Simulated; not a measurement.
# Benzotrithiophene (C12H6S3): single points with varied inputs

How do the results and run time of benzotrithiophene (C12H6S3) respond when the settings are drawn wide?

The runs use an electronic-structure code, Gaussian basis; the settings change from run to run.

5 further runs of the same task are left out: 5 that didn't finish.

## (1) The relaxed structure

An earlier PBE-D4/def2-SVP relaxation fixed the geometry.

21 atoms, charge 0, spin multiplicity 1.

Atoms are counted from 1 here; the program's logs count them from 0.

Bond lengths: C1–C2 1.374 Å, C1–S5 1.742 Å, C1–H16 1.097 Å, C2–C3 1.437 Å, C2–H17 1.098 Å, C3–C4 1.419 Å, C3–C15 1.425 Å, C4–S5 1.747 Å, C4–C6 1.425 Å, C6–C7 1.437 Å, C6–C10 1.419 Å, C7–C8 1.374 Å, C7–H18 1.098 Å, C8–S9 1.742 Å, C8–H19 1.097 Å, S9–C10 1.747 Å, C10–C11 1.425 Å, C11–C12 1.437 Å and more. Angles: C2–C1–S5 112.8°, C2–C1–H16 127.9°, S5–C1–H16 119.3°, C1–C2–C3 112.6°, C1–C2–H17 123.4°, C3–C2–H17 124.0°, C2–C3–C4 112.0°, C2–C3–C15 130.2°, C4–C3–C15 117.7°, C3–C4–S5 111.1°, C3–C4–C6 122.3°, S5–C4–C6 126.6°, C1–S5–C4 91.5°, C4–C6–C7 130.2°, C4–C6–C10 117.7°, C7–C6–C10 112.0°, C6–C7–C8 112.6°, C6–C7–H18 124.0° and more.

## (2) PBE/6-31G

Options: D3(BJ) with three-body dispersion, relativity set to scalar.

Contents of in.yaml:

```yaml
crystal:
  periodic: [false, false, false]
  atoms:
    - {symbol: C, position_ang: [-1.887354, -2.995516, 0.131378]}
    - {symbol: C, position_ang: [-0.537487, -2.799529, 0.299027]}
    - {symbol: C, position_ang: [-0.158606, -1.419424, 0.167834]}
    - {symbol: C, position_ang: [-1.273689, -0.584634, -0.104662]}
    - {symbol: S, position_ang: [-2.748871, -1.515805, -0.191482]}
    - {symbol: C, position_ang: [-1.145977, 0.823990, -0.275472]}
    - {symbol: C, position_ang: [-2.144318, 1.820026, -0.552358]}
    - {symbol: C, position_ang: [-1.616859, 3.085596, -0.646069]}
    - {symbol: S, position_ang: [0.108182, 3.117194, -0.402655]}
    - {symbol: C, position_ang: [0.152032, 1.387399, -0.164597]}
    - {symbol: C, position_ang: [1.304663, 0.595401, 0.107211]}
    - {symbol: C, position_ang: [2.681829, 0.979492, 0.253225]}
    - {symbol: C, position_ang: [3.504168, -0.090049, 0.514952]}
    - {symbol: S, position_ang: [2.640654, -1.601353, 0.594340]}
    - {symbol: C, position_ang: [1.121728, -0.802795, 0.268889]}
    - {symbol: H, position_ang: [-2.441643, -3.940676, 0.178889]}
    - {symbol: H, position_ang: [0.169690, -3.612751, 0.510119]}
    - {symbol: H, position_ang: [-3.213028, 1.599902, -0.676437]}
    - {symbol: H, position_ang: [-2.148378, 4.023449, -0.847909]}
    - {symbol: H, position_ang: [3.043357, 2.012796, 0.166192]}
    - {symbol: H, position_ang: [4.589919, -0.082733, 0.669585]}
basis:
  gaussian: {orbitals: 6-31G}
hamiltonian: {xc: {name: PBE}, dispersion: d3bjatm, pseudopotentials: {relativity: scalar}}
scf: {omitted_lower_state_checks: [starts]}
output: {forces: true}
```

Started as:

```sh
dft run in.yaml --threads 4 --pin off --events-out ev --progress --plain --max-ram 6963MiB
```

Standard output, shortened:

```text
Functional definition: PBE
  name "PBE"
  cite "Perdew, Burke & Ernzerhof, Phys. Rev. Lett. 77, 3865 (1996) doi:10.1103/PhysRevLett.77.3865"
  parent pbe
[...]
2688 factors; their error is unknown
[...]
mean field -45094.93960399 eV, -1657.2084639987 hartree, gradient 2.7e-5 eV, S^2 0.000000; 0 other end points of the search recorded, 0 dependent functions left out
[...]
reference -45094.93964599 eV, -1657.2084655422 hartree; 63, 63 occupied and 96, 96 virtual orbitals, 2688 factors
Total energy: -45095.90203172 eV, -1657.2438325656 hartree
Relativity: scalar
Atom 0 at    -1.887354    -2.995516     0.131378 Å, force     0.678252    -1.591656     0.311656 eV/Å
Atom 1 at    -0.537487    -2.799529     0.299027 Å, force     0.109058    -0.392136     0.068379 eV/Å
Atom 2 at    -0.158606    -1.419424     0.167834 Å, force     0.257215     0.231339     0.006056 eV/Å
Atom 3 at    -1.273689    -0.584634    -0.104662 Å, force     1.150731     0.888278     0.045947 eV/Å
Atom 4 at    -2.748871    -1.515805    -0.191482 Å, force    -2.110644     0.545982    -0.376751 eV/Å
Atom 5 at    -1.145977     0.823990    -0.275472 Å, force     0.067408    -0.335332     0.054894 eV/Å
Atom 6 at    -2.144318     1.820026    -0.552358 Å, force    -0.395538     0.094868    -0.069384 eV/Å
Atom 7 at    -1.616859     3.085596    -0.646069 Å, force    -1.727118     0.181543    -0.272656 eV/Å
Atom 8 at     0.108182     3.117194    -0.402655 Å, force     1.561762     1.566612     0.014371 eV/Å
Atom 9 at     0.152032     1.387399    -0.164597 Å, force     0.174338    -1.427577     0.216279 eV/Å
Atom 10 at     1.304663     0.595401     0.107211 Å, force    -0.324640     0.103475    -0.060147 eV/Å
Atom 11 at     2.681829     0.979492     0.253225 Å, force     0.286395     0.297167     0.001007 eV/Å
Atom 12 at     3.504168    -0.090049     0.514952 Å, force     1.049210     1.410231    -0.038932 eV/Å
Atom 13 at     2.640654    -1.601353     0.594340 Å, force     0.548607    -2.112586     0.362348 eV/Å
Atom 14 at     1.121728    -0.802795     0.268889 Å, force    -1.325194     0.539495    -0.262990 eV/Å
Atom 15 at    -2.441643    -3.940676     0.178889 Å, force     0.168974     0.320028    -0.018860 eV/Å
Atom 16 at     0.169690    -3.612751     0.510119 Å, force    -0.177464     0.205911    -0.053361 eV/Å
Atom 17 at    -3.213028     1.599902    -0.676437 Å, force     0.269767     0.054639     0.031762 eV/Å
Atom 18 at    -2.148378     4.023449    -0.847909 Å, force     0.189715    -0.301309     0.067277 eV/Å
Atom 19 at     3.043357     2.012796     0.166192 Å, force    -0.092226    -0.260392     0.021661 eV/Å
Atom 20 at     4.589919    -0.082733     0.669585 Å, force    -0.358609    -0.018579    -0.048556 eV/Å
Dipole moment:    -0.000005    -0.000003     0.000062 e Å
Checks for a lower state left out: starts
```

Run time: 6.5 s. Hardware: 4 threads of Arm Neoverse V1, shared host.

Largest force 2.213 eV/Å, dipole 0.00 D.

## (3) wPBEh/6-31G*

This run has charge +1, multiplicity 2, relativity set to scalar.

Edit in.yaml of step 2 so:

```diff
@@ -25,4 +25,6 @@
 basis:
-  gaussian: {orbitals: 6-31G}
-hamiltonian: {xc: {name: PBE}, dispersion: d3bjatm, pseudopotentials: {relativity: scalar}}
+  gaussian: {orbitals: "6-31G*"}
+total_charge: 1
+magnetization: {spin_polarized: true, initial_magnetization: 1}
+hamiltonian: {xc: {name: wPBEh}, pseudopotentials: {relativity: scalar}}
 scf: {omitted_lower_state_checks: [starts]}
```

Launched as before.

Standard output, shortened:

```text
Functional definition: wPBEh
  name "wPBEh"
  cite "Heyd, Scuseria & Ernzerhof, J. Chem. Phys. 118, 8207 (2003) doi:10.1063/1.1564060"
  cite "Krukau, Vydrov, Izmaylov & Scuseria, J. Chem. Phys. 125, 224106 (2006) doi:10.1063/1.2404663"
  cite "Heyd & Scuseria, J. Chem. Phys. 120, 7274 (2004) doi:10.1063/1.1668634"
  cite "Ernzerhof & Perdew, J. Chem. Phys. 109, 3313 (1998) doi:10.1063/1.476928"
  cite "Perdew, Burke & Ernzerhof, Phys. Rev. Lett. 77, 3865 (1996) doi:10.1103/PhysRevLett.77.3865"
  parent pbe
[...]
2439 factors; integrals over basis functions are off by at most 1.6e-3 eV
185 factors; integrals over basis functions are off by at most 2.3e-7 eV
[...]
mean field -45099.05869364 eV, -1657.3598377515 hartree, gradient 4.3e-8 eV, S^2 0.767884; 0 other end points of the search recorded, 0 dependent functions left out
[...]
Atom 12 at     3.504168    -0.090049     0.514952 Å, force    -0.117928     0.371829    -0.066801 eV/Å
Atom 13 at     2.640654    -1.601353     0.594340 Å, force    -0.623203     0.854201    -0.204913 eV/Å
Atom 14 at     1.121728    -0.802795     0.268889 Å, force     0.784704     0.095909     0.099638 eV/Å
Atom 15 at    -2.441643    -3.940676     0.178889 Å, force     0.258866     0.424116    -0.019970 eV/Å
Atom 16 at     0.169690    -3.612751     0.510119 Å, force    -0.334912     0.347287    -0.095009 eV/Å
Atom 17 at    -3.213028     1.599902    -0.676437 Å, force     0.496909     0.115336     0.056259 eV/Å
Atom 18 at    -2.148378     4.023449    -0.847909 Å, force     0.228098    -0.430918     0.090204 eV/Å
Atom 19 at     3.043357     2.012796     0.166192 Å, force    -0.122490    -0.480682     0.046931 eV/Å
Atom 20 at     4.589919    -0.082733     0.669585 Å, force    -0.521005    -0.010349    -0.072899 eV/Å
Dipole moment:    -0.046358    -0.062197     0.001790 e Å
Checks for a lower state left out: starts
```

Wall time 2.3 min (4 threads of Arm Neoverse V1, shared host); peak memory 2 GiB.

Largest force 1.580 eV/Å, ⟨S²⟩ 0.768.

## (4) revPBE/6-31G

This run has relativity set to none.

Edit in.yaml of step 3 so:

```diff
@@ -25,6 +25,4 @@
 basis:
-  gaussian: {orbitals: "6-31G*"}
-total_charge: 1
-magnetization: {spin_polarized: true, initial_magnetization: 1}
-hamiltonian: {xc: {name: wPBEh}, pseudopotentials: {relativity: scalar}}
+  gaussian: {orbitals: 6-31G}
+hamiltonian: {xc: {name: revPBE}, pseudopotentials: {relativity: none}}
 scf: {omitted_lower_state_checks: [starts]}
```

Same command.

Standard output, shortened:

```text
Functional definition: revPBE
  name "revPBE"
  cite "Zhang & Yang, Phys. Rev. Lett. 80, 890 (1998) doi:10.1103/PhysRevLett.80.890"
  cite "Perdew, Burke & Ernzerhof, Phys. Rev. Lett. 77, 3865 (1996) doi:10.1103/PhysRevLett.77.3865"
[...]
2688 factors; their error is unknown
[...]
mean field -45032.04743453 eV, -1654.8972194010 hartree, gradient 3.0e-5 eV, S^2 0.000000; 0 other end points of the search recorded, 0 dependent functions left out
[...]
reference -45032.04748688 eV, -1654.8972213247 hartree; 63, 63 occupied and 96, 96 virtual orbitals, 2688 factors
Total energy: -45032.04748688 eV, -1654.8972213247 hartree
Atom 0 at    -1.887354    -2.995516     0.131378 Å, force     0.552722    -1.751717     0.315141 eV/Å
Atom 1 at    -0.537487    -2.799529     0.299027 Å, force     0.218998    -0.558817     0.106604 eV/Å
[...]
Atom 12 at     3.504168    -0.090049     0.514952 Å, force     1.248402     1.383957    -0.006838 eV/Å
Atom 13 at     2.640654    -1.601353     0.594340 Å, force     0.655093    -2.298487     0.402651 eV/Å
Atom 14 at     1.121728    -0.802795     0.268889 Å, force    -1.297095     0.509018    -0.254860 eV/Å
Atom 15 at    -2.441643    -3.940676     0.178889 Å, force     0.160736     0.293930    -0.016533 eV/Å
Atom 16 at     0.169690    -3.612751     0.510119 Å, force    -0.180136     0.181695    -0.050486 eV/Å
Atom 17 at    -3.213028     1.599902    -0.676437 Å, force     0.250196     0.068675     0.027065 eV/Å
Atom 18 at    -2.148378     4.023449    -0.847909 Å, force     0.171388    -0.281543     0.061998 eV/Å
Atom 19 at     3.043357     2.012796     0.166192 Å, force    -0.069980    -0.250202     0.023479 eV/Å
Atom 20 at     4.589919    -0.082733     0.669585 Å, force    -0.332050    -0.012244    -0.045598 eV/Å
Dipole moment:    -0.000005    -0.000004     0.000062 e Å
Checks for a lower state left out: starts
```

It took 6 s on 4 threads of Arm Neoverse V1, shared host.

Largest force 2.424 eV/Å, dipole 0.00 D.

## (5) B97/def2-SVP

This run has multiplicity 3, finite nuclei.

Edit in.yaml of step 4 so:

```diff
@@ -25,4 +25,5 @@
 basis:
-  gaussian: {orbitals: 6-31G}
-hamiltonian: {xc: {name: revPBE}, pseudopotentials: {relativity: none}}
+  gaussian: {orbitals: def2-SVP, nuclear_model: gaussian}
+magnetization: {spin_polarized: true, initial_magnetization: 2}
+hamiltonian: {xc: {name: B97}}
 scf: {omitted_lower_state_checks: [starts]}
```

Launched as before.

Standard output, shortened:

```text
Functional definition: B97
  name "B97"
  cite "Becke, J. Chem. Phys. 107, 8554 (1997) doi:10.1063/1.475007"
[...]
      + integral(e_c_pw_opposite_spin*poly(b97_u_opposite, cos0, cos1, cos2))
[...]
2547 factors; integrals over basis functions are off by at most 1.5e-3 eV
[...]
mean field -45016.85666131 eV, -1654.3389687816 hartree, gradient 6.7e-6 eV, S^2 2.043883; 0 other end points of the search recorded, 0 dependent functions left out
[...]
reference -45016.85669140 eV, -1654.3389698874 hartree; 64, 62 occupied and 188, 190 virtual orbitals, 2547 factors
Total energy: -45016.85669140 eV, -1654.3389698874 hartree
Atom 0 at    -1.887354    -2.995516     0.131378 Å, force     0.067551    -0.852182     0.124413 eV/Å
Atom 1 at    -0.537487    -2.799529     0.299027 Å, force     1.044323     0.567020     0.073862 eV/Å
[...]
Atom 12 at     3.504168    -0.090049     0.514952 Å, force     1.160192    -1.092509     0.313561 eV/Å
Atom 13 at     2.640654    -1.601353     0.594340 Å, force     0.253453     0.088972     0.023907 eV/Å
Atom 14 at     1.121728    -0.802795     0.268889 Å, force    -0.523808    -0.260842    -0.040200 eV/Å
Atom 15 at    -2.441643    -3.940676     0.178889 Å, force     0.146441     0.165118    -0.001180 eV/Å
Atom 16 at     0.169690    -3.612751     0.510119 Å, force    -0.110771     0.173710    -0.039444 eV/Å
Atom 17 at    -3.213028     1.599902    -0.676437 Å, force     0.200428     0.048033     0.022662 eV/Å
Atom 18 at    -2.148378     4.023449    -0.847909 Å, force     0.091231    -0.190538     0.038282 eV/Å
Atom 19 at     3.043357     2.012796     0.166192 Å, force    -0.080380    -0.185601     0.013357 eV/Å
Atom 20 at     4.589919    -0.082733     0.669585 Å, force    -0.236261    -0.004963    -0.032880 eV/Å
Dipole moment:     0.096273     0.091500     0.001640 e Å
Checks for a lower state left out: starts
```

Wall time 1.7 min (4 threads of Arm Neoverse V1, shared host); peak memory 1.9 GiB.

Largest force 3.682 eV/Å, dipole 0.64 D, ⟨S²⟩ 2.044.

## (6) The runs in one table

| level | charge | multiplicity | geometry | functions | energy (eV) | time |
| --- | --- | --- | --- | --- | --- | --- |
| PBE/6-31G | 0 | 1 | relaxed | 159 | -45095.902 | 6.5 s |
| wPBEh/6-31G* | 1 | 2 | relaxed | 249 | -45099.059 | 2.3 min |
| revPBE/6-31G | 0 | 1 | relaxed | 159 | -45032.047 | 6 s |
| B97/def2-SVP | 0 | 3 | relaxed | 252 | -45016.857 | 1.7 min |

## (7) What came out

| quantity | value |
| --- | --- |
| runs | 4 |
| quickest | revPBE/6-31G, 6 s |
| slowest | wPBEh/6-31G*, 2.3 min |
| spread of total energies, same state and geometry | 63.9 eV |
| dipole, same state and geometry | 0.00 to 0.00 D |

What this shows: Run time spans a factor of 23, from revPBE/6-31G to wPBEh/6-31G*. Total energies at one charge and spin differ by 64 eV between levels, so only differences within one level mean anything. Some of these runs are scalar-relativistic and others not, which shifts the totals of all-electron atoms past neon by eV; core potentials, where a basis has them, take the core out of the total altogether. At the PBE-D4/def2-SVP geometry and in the same state, runs without warnings or point charges leave forces up to 2.42 eV/Å (revPBE/6-31G).
